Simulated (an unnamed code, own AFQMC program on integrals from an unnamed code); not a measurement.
# Ru+ (sextet): quantum Monte Carlo beside coupled cluster, def2-SVP

How near does AFQMC come to the top of the ladder for Ru+ (sextet)?

Program: unnamed code, Gaussian basis, and an in-house AFQMC program on its integrals; all values are calculated. Level of theory: def2-SVP, frozen cores. These are calculated values, not measurements.

Plan: Full CI; CCSD(T) on UHF; PBE (unrestricted); r2SCAN (unrestricted); PBE0 (unrestricted); Full CI; B3LYP (unrestricted); wB97M-V (unrestricted); Full CI (octet); B2PLYP (unrestricted); CCSDT(Q) on UHF; CCSDTQ on UHF; CCSD(T) on UHF; CCSD(T) on UHF; Phaseless AFQMC, CISD trial on UHF; Phaseless AFQMC, single-determinant trial on UHF; Free-projection AFQMC, CISD trial on UHF; Phaseless AFQMC, single-determinant trial on UHF; Phaseless AFQMC, CID trial on UHF.

3 further runs of the same task are left out: 3 that didn't finish.

### 1 The atom

A free atom, in its lowest state of this spin that the program finds. No spin-orbit coupling is included. Elements past krypton take def2 core potentials.

1 atom, charge 1, spin multiplicity 6.

### 2 Full CI

Input file in.yaml:

```yaml
crystal:
  periodic: [false, false, false]
  atoms:
    - {symbol: Ru, position_ang: [0.000000, 0.000000, 0.000000]}
basis:
  gaussian: {orbitals: def2-SVP}
total_charge: 1
magnetization: {spin_polarized: false, initial_magnetization: 5}
correlation: {method: fci, electrons: outside_noble_gas}
```

Command:

```bash
dft run in.yaml --threads 1 --pin off --events-out ev --progress --plain --max-ram 16896MiB --backend cuda --devices 0, --max-vram 18GiB
```

Output, cut to the lines that bear on the results:

```text
Functional definition: HF
  name "HF"
  cite "Fock, Z. Phys. 61, 126 (1930) doi:10.1007/BF01340294"
  parent pbe
[...]
303 factors; integrals over basis functions are off by at most 1.2e-7 eV
[...]
mean field -2553.82515698 eV, -93.8513434743 hartree, gradient 4.7e-9 eV, S^2 8.750000; 10 other end points of the search recorded, 0 dependent functions left out
[...]
determinant -2553.82515698 eV, -93.8513434743 hartree, with singles and doubles -2556.23004395 eV, -93.9397214400 hartree
determinant -2553.82358447 eV, -93.8512856854 hartree, with singles and doubles -2556.23014410 eV, -93.9397251205 hartree
determinant -2553.82515698 eV, -93.8513434743 hartree, with singles and doubles -2556.23005511 eV, -93.9397218503 hartree
determinant -2553.82358447 eV, -93.8512856854 hartree, with singles and doubles -2556.23015700 eV, -93.9397255946 hartree
4 core orbitals not correlated: weight in the atoms' cores, before any rotation towards them, 1.000 or more for the frozen orbitals, at most 0.000 for the correlated occupied ones
reference -2553.82515698 eV, -93.8513434743 hartree; 6, 1 occupied and 21, 26 virtual orbitals, 303 factors
state -2556.25782264 eV, -93.9407422882 hartree
4 core orbitals not correlated: weight in the atoms' cores, before any rotation towards them, 1.000 or more for the frozen orbitals, at most 0.000 for the correlated occupied ones
state -2556.25792382 eV, -93.9407460067 hartree
Total energy: -2556.25792382 eV, -93.9407460067 hartree
```

It took 47 s on 1 × NVIDIA H100 80GB HBM3 with 1 thread of AMD EPYC 7R13 (Zen 3), shared host; peak host memory 1.6 GiB.

From the report: 999,520 determinants, symmetry Ag.

### 3 CCSD(T) on UHF

Input file in.yaml:

```yaml
crystal:
  periodic: [false, false, false]
  atoms:
    - {symbol: Ru, position_ang: [0.000000, 0.000000, 0.000000]}
basis:
  gaussian: {orbitals: def2-SVP}
total_charge: 1
magnetization: {spin_polarized: true, initial_magnetization: 5}
correlation: {method: ccsd_t, electrons: outside_noble_gas, hamiltonian_folder: ham}
```

Same command.

Output, cut to the lines that bear on the results:

```text
Functional definition: HF
  name "HF"
  cite "Fock, Z. Phys. 61, 126 (1930) doi:10.1007/BF01340294"
  parent pbe
[...]
223 factors; integrals over basis functions are off by at most 2.4e-4 eV
[...]
mean field -2553.91022641 eV, -93.8544697180 hartree, gradient 2.0e-9 eV, S^2 8.752310; 11 other end points of the search recorded, 0 dependent functions left out
determinant -2553.91022641 eV, -93.8544697180 hartree, with singles and doubles -2556.30029343 eV, -93.9423030610 hartree
determinant -2553.91002591 eV, -93.8544623500 hartree, with singles and doubles -2556.30036415 eV, -93.9423056598 hartree
determinant -2553.90999117 eV, -93.8544610730 hartree, with singles and doubles -2556.30037672 eV, -93.9423061220 hartree
determinant -2550.69927129 eV, -93.7364692939 hartree, with singles and doubles -2553.42761909 eV, -93.8367342263 hartree
determinant -2553.91022641 eV, -93.8544697180 hartree, with singles and doubles -2556.30030013 eV, -93.9423033072 hartree
determinant -2553.91002591 eV, -93.8544623500 hartree, with singles and doubles -2556.30037302 eV, -93.9423059858 hartree
determinant -2553.90999117 eV, -93.8544610730 hartree, with singles and doubles -2556.30038513 eV, -93.9423064310 hartree
4 core orbitals not correlated: weight in the atoms' cores, before any rotation towards them, 0.999 or more for the frozen orbitals, at most 0.000 for the correlated occupied ones
reference -2553.91022641 eV, -93.8544697180 hartree; 6, 1 occupied and 21, 26 virtual orbitals, 223 factors
second order -2.21229532 eV of doubles, -0.00000000 eV of singles
cycle   1  -2.39007404 eV  change   -3.2e-7 eV  update   2.6e-6
perturbative correction -0.02329981 eV, -0.0008562523 hartree
Total energy: -2556.32360026 eV, -93.9431595713 hartree
```

It took 2.8 s on 1 × NVIDIA H100 80GB HBM3 with 1 thread of AMD EPYC 7R13 (Zen 3), shared host; peak host memory 1.6 GiB.

From the report: ⟨S²⟩ of the determinant 8.752 (pure sextet: 8.75); correlation -2.4134 eV; T1 0.005; largest double amplitude 0.03.

This run also writes the integrals to the folder ham.

### 4 PBE (unrestricted)

in.yaml, as its differences from that of step 3:

```diff
@@ -8,2 +8,3 @@
 magnetization: {spin_polarized: true, initial_magnetization: 5}
-correlation: {method: ccsd_t, electrons: outside_noble_gas, hamiltonian_folder: ham}
+hamiltonian: {xc: {name: PBE}}
+output: {orbitals: {seedname: orbitals}}
```

Command:

```bash
dft run in.yaml --threads 1 --pin off --events-out ev --progress --plain --max-ram 5632MiB --backend cpu
```

Output, cut to the lines that bear on the results:

```text
Functional definition: PBE
  name "PBE"
  cite "Perdew, Burke & Ernzerhof, Phys. Rev. Lett. 77, 3865 (1996) doi:10.1103/PhysRevLett.77.3865"
  parent pbe
[...]
284 factors; their error is unknown
[...]
mean field -2570.75810550 eV, -94.4736178547 hartree, gradient 8.9e-7 eV, S^2 8.750367; 14 other end points of the search recorded, 0 dependent functions left out
reference -2570.75814803 eV, -94.4736194178 hartree; 10, 5 occupied and 21, 26 virtual orbitals, 284 factors
Total energy: -2570.75814803 eV, -94.4736194178 hartree
```

Wall time 4.1 s (1 thread of AMD EPYC 7R13 (Zen 3), shared host); peak memory 1.6 GiB.

From the report: ⟨S²⟩ of the determinant 8.750 (pure sextet: 8.75).

### 5 r2SCAN (unrestricted)

in.yaml, as its differences from that of step 4:

```diff
@@ -8,3 +8,2 @@
 magnetization: {spin_polarized: true, initial_magnetization: 5}
-hamiltonian: {xc: {name: PBE}}
-output: {orbitals: {seedname: orbitals}}
+hamiltonian: {xc: {name: r2SCAN}}
```

The command is unchanged.

Output, cut to the lines that bear on the results:

```text
Functional definition: r2SCAN
  name "r2SCAN"
  cite "Furness, Kaplan, Ning, Perdew & Sun, J. Phys. Chem. Lett. 11, 8208 (2020) doi:10.1021/acs.jpclett.0c02405"
  cite "Furness, Kaplan, Ning, Perdew & Sun, J. Phys. Chem. Lett. 11, 9248 (2020) doi:10.1021/acs.jpclett.0c03077"
  parent r2scan
[...]
284 factors; their error is unknown
[...]
mean field -2571.70309933 eV, -94.5083457374 hartree, gradient 2.4e-5 eV, S^2 8.750820; 6 other end points of the search recorded, 0 dependent functions left out
reference -2571.70311346 eV, -94.5083462568 hartree; 10, 5 occupied and 21, 26 virtual orbitals, 284 factors
Total energy: -2571.70311346 eV, -94.5083462568 hartree
```

Run time: 5.5 s. Hardware: 1 thread of AMD EPYC 7R13 (Zen 3), shared host; peak memory 1.6 GiB.

From the report: ⟨S²⟩ of the determinant 8.751 (pure sextet: 8.75).

### 6 PBE0 (unrestricted)

in.yaml, as its differences from that of step 5:

```diff
@@ -8,2 +8,3 @@
 magnetization: {spin_polarized: true, initial_magnetization: 5}
-hamiltonian: {xc: {name: r2SCAN}}
+hamiltonian: {xc: {name: PBE0}}
+output: {orbitals: {seedname: orbitals}}
```

Launched as before.

Output, cut to the lines that bear on the results:

```text
Functional definition: PBE0
  name "PBE0"
  cite "Adamo & Barone, J. Chem. Phys. 110, 6158 (1999) doi:10.1063/1.478522"
  cite "Perdew, Burke & Ernzerhof, Phys. Rev. Lett. 77, 3865 (1996) doi:10.1103/PhysRevLett.77.3865"
  parent pbe
[...]
223 factors; integrals over basis functions are off by at most 2.4e-4 eV
[...]
mean field -2570.39317655 eV, -94.4602069631 hartree, gradient 1.3e-6 eV, S^2 8.750659; 2 other end points of the search recorded, 0 dependent functions left out
reference -2570.39320891 eV, -94.4602081524 hartree; 10, 5 occupied and 21, 26 virtual orbitals, 223 factors
Total energy: -2570.39320891 eV, -94.4602081524 hartree
```

It took 1.4 s on 1 thread of AMD EPYC 7R13 (Zen 3), shared host; peak memory 1.6 GiB.

From the report: ⟨S²⟩ of the determinant 8.751 (pure sextet: 8.75).

### 7 Full CI

Input file in.yaml:

```yaml
hamiltonian:
  integrals:
    folder: ../ham
correlation: {method: fci}
```

Command:

```bash
dft run in.yaml --threads 1 --pin off --events-out ev --progress --plain --max-ram 16896MiB --backend cuda --devices 0, --max-vram 18GiB
```

Output:

```text
Functional definition: HF
  name "HF"
  cite "Fock, Z. Phys. 61, 126 (1930) doi:10.1007/BF01340294"
  parent pbe
  exchange = exact_x
  correlation = 0
reference -2553.91022641 eV, -93.8544697180 hartree; 6, 1 occupied and 21, 26 virtual orbitals, 223 factors
state -2556.32775067 eV, -93.9433120960 hartree
Total energy: -2556.32775067 eV, -93.9433120960 hartree
```

Run time: 11 s. Hardware: 1 × NVIDIA H100 80GB HBM3 with 1 thread of AMD EPYC 7R13 (Zen 3), shared host; peak host memory 1.6 GiB.

From the report: 999,520 determinants.

### 8 B3LYP (unrestricted)

Input file in.yaml:

```yaml
crystal:
  periodic: [false, false, false]
  atoms:
    - {symbol: Ru, position_ang: [0.000000, 0.000000, 0.000000]}
basis:
  gaussian: {orbitals: def2-SVP}
total_charge: 1
magnetization: {spin_polarized: true, initial_magnetization: 5}
hamiltonian: {xc: {name: B3LYP}}
```

Command:

```bash
dft run in.yaml --threads 1 --pin off --events-out ev --progress --plain --max-ram 5632MiB --backend cpu
```

Output, cut to the lines that bear on the results:

```text
Functional definition: B3LYP
  name "B3LYP"
  cite "Stephens, Devlin, Chabalowski & Frisch, J. Phys. Chem. 98, 11623 (1994) doi:10.1021/j100096a001"
  cite "Becke, Phys. Rev. A 38, 3098 (1988) doi:10.1103/PhysRevA.38.3098"
  cite "Lee, Yang & Parr, Phys. Rev. B 37, 785 (1988) doi:10.1103/PhysRevB.37.785"
  cite "Vosko, Wilk & Nusair, Can. J. Phys. 58, 1200 (1980) doi:10.1139/p80-159"
[...]
223 factors; integrals over basis functions are off by at most 2.4e-4 eV
[...]
mean field -2571.31566603 eV, -94.4941078261 hartree, gradient 3.1e-6 eV, S^2 8.750894; 6 other end points of the search recorded, 0 dependent functions left out
reference -2571.31584203 eV, -94.4941142942 hartree; 10, 5 occupied and 21, 26 virtual orbitals, 223 factors
Total energy: -2571.31584203 eV, -94.4941142942 hartree
```

It took 4.1 s on 1 thread of AMD EPYC 7R13 (Zen 3), shared host; peak memory 1.6 GiB.

From the report: ⟨S²⟩ of the determinant 8.751 (pure sextet: 8.75).

### 9 wB97M-V (unrestricted)

in.yaml, as its differences from that of step 8:

```diff
@@ -8,2 +8,3 @@
 magnetization: {spin_polarized: true, initial_magnetization: 5}
-hamiltonian: {xc: {name: B3LYP}}
+hamiltonian: {xc: {name: wB97M-V}}
+output: {orbitals: {seedname: orbitals}}
```

Launched as before.

Output, cut to the lines that bear on the results:

```text
Functional definition: wB97M-V
  name "wB97M-V"
  cite "Mardirossian & Head-Gordon, J. Chem. Phys. 144, 214110 (2016) doi:10.1063/1.4952647"
  cite "Becke, J. Chem. Phys. 107, 8554 (1997) doi:10.1063/1.475007"
  cite "Vydrov & Van Voorhis, J. Chem. Phys. 133, 244103 (2010) doi:10.1063/1.3521275"
  # Of w^i u^j: cxij and so on, Table III.
[...]
  gx(w, u) = 1 - cx + cx01*u + cx10*w
  gss(w, u) = css00 + css04*u^4 + css10*w + css20*w^2 + css43*w^4*u^3
  gos(w, u) = cos00 + cos10*w + (cos20 + cos21*u)*w^2 + (cos60 + cos61*u)*w^6
[...]
      + integral(e_c_pw_mod_opposite_spin*gos(b97_w_opposite, b97_u_opposite)) + vv10(b, c)
223 factors; integrals over basis functions are off by at most 2.4e-4 eV
60 factors; integrals over basis functions are off by at most 1.4e-4 eV
[...]
mean field -2568.12480205 eV, -94.3768457377 hartree, gradient 9.8e-6 eV, S^2 8.751212; 2 other end points of the search recorded, 0 dependent functions left out
reference -2568.12484089 eV, -94.3768471653 hartree; 10, 5 occupied and 21, 26 virtual orbitals, 223 factors
Total energy: -2568.12484089 eV, -94.3768471653 hartree
```

Run time: 5.5 s. Hardware: 1 thread of AMD EPYC 7R13 (Zen 3), shared host; peak memory 1.6 GiB.

From the report: ⟨S²⟩ of the determinant 8.751 (pure sextet: 8.75).

### 10 Full CI (octet)

Input file in.yaml:

```yaml
crystal:
  periodic: [false, false, false]
  atoms:
    - {symbol: Ru, position_ang: [0.000000, 0.000000, 0.000000]}
basis:
  gaussian: {orbitals: def2-SVP}
total_charge: 1
magnetization: {spin_polarized: false, initial_magnetization: 7}
correlation: {method: fci, electrons: outside_noble_gas}
```

Command:

```bash
dft run in.yaml --threads 1 --pin off --events-out ev --progress --plain --max-ram 16896MiB --backend cuda --devices 0, --max-vram 18GiB
```

Output:

```text
Functional definition: HF
  name "HF"
  cite "Fock, Z. Phys. 61, 126 (1930) doi:10.1007/BF01340294"
  parent pbe
  exchange = exact_x
  correlation = 0
303 factors; integrals over basis functions are off by at most 1.2e-7 eV
mean field evaluation 1: about -2547.5335 eV, gradient 8.7e0 eV
mean field evaluation 2: about -2547.6769 eV, gradient 9.0e0 eV
mean field evaluation 4: about -2548.6159 eV, gradient 5.8e-1 eV
mean field evaluation 8: about -2548.6194 eV, gradient 3.8e-5 eV
mean field evaluation 16: about -2548.6183 eV, gradient 5.7e-1 eV
mean field evaluation 32: about -2548.6102 eV, gradient 7.6e-1 eV
mean field -2548.61938422 eV, -93.6600348537 hartree, gradient 7.3e-7 eV, S^2 15.750000; 3 other end points of the search recorded, 0 dependent functions left out
4 core orbitals not correlated: weight in the atoms' cores, before any rotation towards them, 0.999 or more for the frozen orbitals, at most 0.001 for the correlated occupied ones
reference -2548.61938422 eV, -93.6600348537 hartree; 7, 0 occupied and 20, 27 virtual orbitals, 303 factors
state -2550.28042028 eV, -93.7210768031 hartree
Total energy: -2550.28042028 eV, -93.7210768031 hartree
```

Run time: 8.5 s. Hardware: 1 × NVIDIA H100 80GB HBM3 with 1 thread of AMD EPYC 7R13 (Zen 3), shared host; peak host memory 1.6 GiB.

From the report: 111,260 determinants, symmetry B2u.

### 11 B2PLYP (unrestricted)

Input file in.yaml:

```yaml
crystal:
  periodic: [false, false, false]
  atoms:
    - {symbol: Ru, position_ang: [0.000000, 0.000000, 0.000000]}
basis:
  gaussian: {orbitals: def2-SVP}
total_charge: 1
magnetization: {spin_polarized: true, initial_magnetization: 5}
hamiltonian: {xc: {name: B2PLYP}}
correlation: {electrons: outside_noble_gas}
```

Command:

```bash
dft run in.yaml --threads 1 --pin off --events-out ev --progress --plain --max-ram 5632MiB --backend cpu
```

Output, cut to the lines that bear on the results:

```text
Functional definition: B2PLYP
  name "B2PLYP"
  cite "Grimme, J. Chem. Phys. 124, 034108 (2006) doi:10.1063/1.2148954"
  cite "Becke, Phys. Rev. A 38, 3098 (1988) doi:10.1103/PhysRevA.38.3098"
  cite "Lee, Yang & Parr, Phys. Rev. B 37, 785 (1988) doi:10.1103/PhysRevB.37.785"
[...]
223 factors; integrals over basis functions are off by at most 2.4e-4 eV
[...]
mean field -2564.54047197 eV, -94.2451240368 hartree, gradient 1.5e-6 eV, S^2 8.751385; 2 other end points of the search recorded, 0 dependent functions left out
4 core orbitals not correlated: weight in the atoms' cores, before any rotation towards them, 1.000 or more for the frozen orbitals, at most 0.000 for the correlated occupied ones
reference -2564.54058024 eV, -94.2451280158 hartree; 6, 1 occupied and 21, 26 virtual orbitals, 223 factors
second order -2.58401708 eV of doubles, -0.00000000 eV of singles
Total energy: -2565.23826485 eV, -94.2707674524 hartree
```

It took 3.7 s on 1 thread of AMD EPYC 7R13 (Zen 3), shared host; peak memory 1.6 GiB.

From the report: ⟨S²⟩ of the determinant 8.751 (pure sextet: 8.75).

### 12 CCSDT(Q) on UHF

in.yaml, as its differences from that of step 11:

```diff
@@ -8,3 +8,2 @@
 magnetization: {spin_polarized: true, initial_magnetization: 5}
-hamiltonian: {xc: {name: B2PLYP}}
-correlation: {electrons: outside_noble_gas}
+correlation: {method: ccsdt_q, electrons: outside_noble_gas}
```

Command:

```bash
dft run in.yaml --threads 1 --pin off --events-out ev --progress --plain --max-ram 16896MiB --backend cuda --devices 0, --max-vram 18GiB
```

Output, cut to the lines that bear on the results:

```text
Functional definition: HF
  name "HF"
  cite "Fock, Z. Phys. 61, 126 (1930) doi:10.1007/BF01340294"
  parent pbe
[...]
303 factors; integrals over basis functions are off by at most 1.2e-7 eV
[...]
mean field -2553.91022692 eV, -93.8544697367 hartree, gradient 1.4e-9 eV, S^2 8.752310; 13 other end points of the search recorded, 0 dependent functions left out
determinant -2553.91022692 eV, -93.8544697367 hartree, with singles and doubles -2556.30029590 eV, -93.9423031516 hartree
determinant -2553.91002642 eV, -93.8544623684 hartree, with singles and doubles -2556.30036666 eV, -93.9423057521 hartree
determinant -2553.90999167 eV, -93.8544610917 hartree, with singles and doubles -2556.30037916 eV, -93.9423062116 hartree
determinant -2550.69927266 eV, -93.7364693441 hartree, with singles and doubles -2553.42763735 eV, -93.8367348970 hartree
determinant -2553.91022692 eV, -93.8544697367 hartree, with singles and doubles -2556.30030267 eV, -93.9423034005 hartree
determinant -2553.91002642 eV, -93.8544623684 hartree, with singles and doubles -2556.30037560 eV, -93.9423060807 hartree
determinant -2553.90999167 eV, -93.8544610917 hartree, with singles and doubles -2556.30038768 eV, -93.9423065245 hartree
4 core orbitals not correlated: weight in the atoms' cores, before any rotation towards them, 0.999 or more for the frozen orbitals, at most 0.000 for the correlated occupied ones
reference -2553.90999167 eV, -93.8544610917 hartree; 6, 1 occupied and 21, 26 virtual orbitals, 303 factors
second order -2.21240196 eV of doubles, -0.00000000 eV of singles
cycle   1  -2.35998731 eV  change   -1.5e-1 eV  update   2.5e-2
[...]
cycle  11  -2.41656781 eV  change   -4.5e-7 eV  update   4.7e-7
perturbative correction -0.00123143 eV, -0.0000452541 hartree
Total energy: -2556.32779091 eV, -93.9433135746 hartree
```

Run time: 4 s. Hardware: 1 × NVIDIA H100 80GB HBM3 with 1 thread of AMD EPYC 7R13 (Zen 3), shared host; peak host memory 1.6 GiB.

From the report: ⟨S²⟩ of the determinant 8.752 (pure sextet: 8.75); correlation -2.4178 eV; T1 0.005; largest double amplitude 0.03.

### 13 CCSDTQ on UHF

in.yaml, as its differences from that of step 12:

```diff
@@ -8,2 +8,2 @@
 magnetization: {spin_polarized: true, initial_magnetization: 5}
-correlation: {method: ccsdt_q, electrons: outside_noble_gas}
+correlation: {method: ccsdtq, electrons: outside_noble_gas}
```

The command is unchanged.

Output, cut to the lines that bear on the results:

```text
Functional definition: HF
  name "HF"
  cite "Fock, Z. Phys. 61, 126 (1930) doi:10.1007/BF01340294"
  parent pbe
[...]
303 factors; integrals over basis functions are off by at most 1.2e-7 eV
[...]
mean field -2553.91022692 eV, -93.8544697367 hartree, gradient 1.4e-9 eV, S^2 8.752310; 13 other end points of the search recorded, 0 dependent functions left out
determinant -2553.91022692 eV, -93.8544697367 hartree, with singles and doubles -2556.30029590 eV, -93.9423031516 hartree
determinant -2553.91002642 eV, -93.8544623684 hartree, with singles and doubles -2556.30036666 eV, -93.9423057521 hartree
determinant -2553.90999167 eV, -93.8544610917 hartree, with singles and doubles -2556.30037916 eV, -93.9423062116 hartree
determinant -2550.69927266 eV, -93.7364693441 hartree, with singles and doubles -2553.42763735 eV, -93.8367348970 hartree
determinant -2553.91022692 eV, -93.8544697367 hartree, with singles and doubles -2556.30030267 eV, -93.9423034005 hartree
determinant -2553.91002642 eV, -93.8544623684 hartree, with singles and doubles -2556.30037560 eV, -93.9423060807 hartree
determinant -2553.90999167 eV, -93.8544610917 hartree, with singles and doubles -2556.30038768 eV, -93.9423065245 hartree
4 core orbitals not correlated: weight in the atoms' cores, before any rotation towards them, 0.999 or more for the frozen orbitals, at most 0.000 for the correlated occupied ones
reference -2553.90999167 eV, -93.8544610917 hartree; 6, 1 occupied and 21, 26 virtual orbitals, 303 factors
second order -2.21240196 eV of doubles, -0.00000000 eV of singles
cycle   1  -2.35998731 eV  change   -1.5e-1 eV  update   2.5e-2
[...]
cycle  12  -2.41794477 eV  change   -1.6e-7 eV  update   3.6e-7
Total energy: -2556.32793645 eV, -93.9433189232 hartree
```

Run time: 8.5 s. Hardware: 1 × NVIDIA H100 80GB HBM3 with 1 thread of AMD EPYC 7R13 (Zen 3), shared host; peak host memory 1.6 GiB.

From the report: ⟨S²⟩ of the determinant 8.752 (pure sextet: 8.75); correlation -2.4179 eV; T1 0.005; largest double amplitude 0.03.

[end of part 1 of 2]
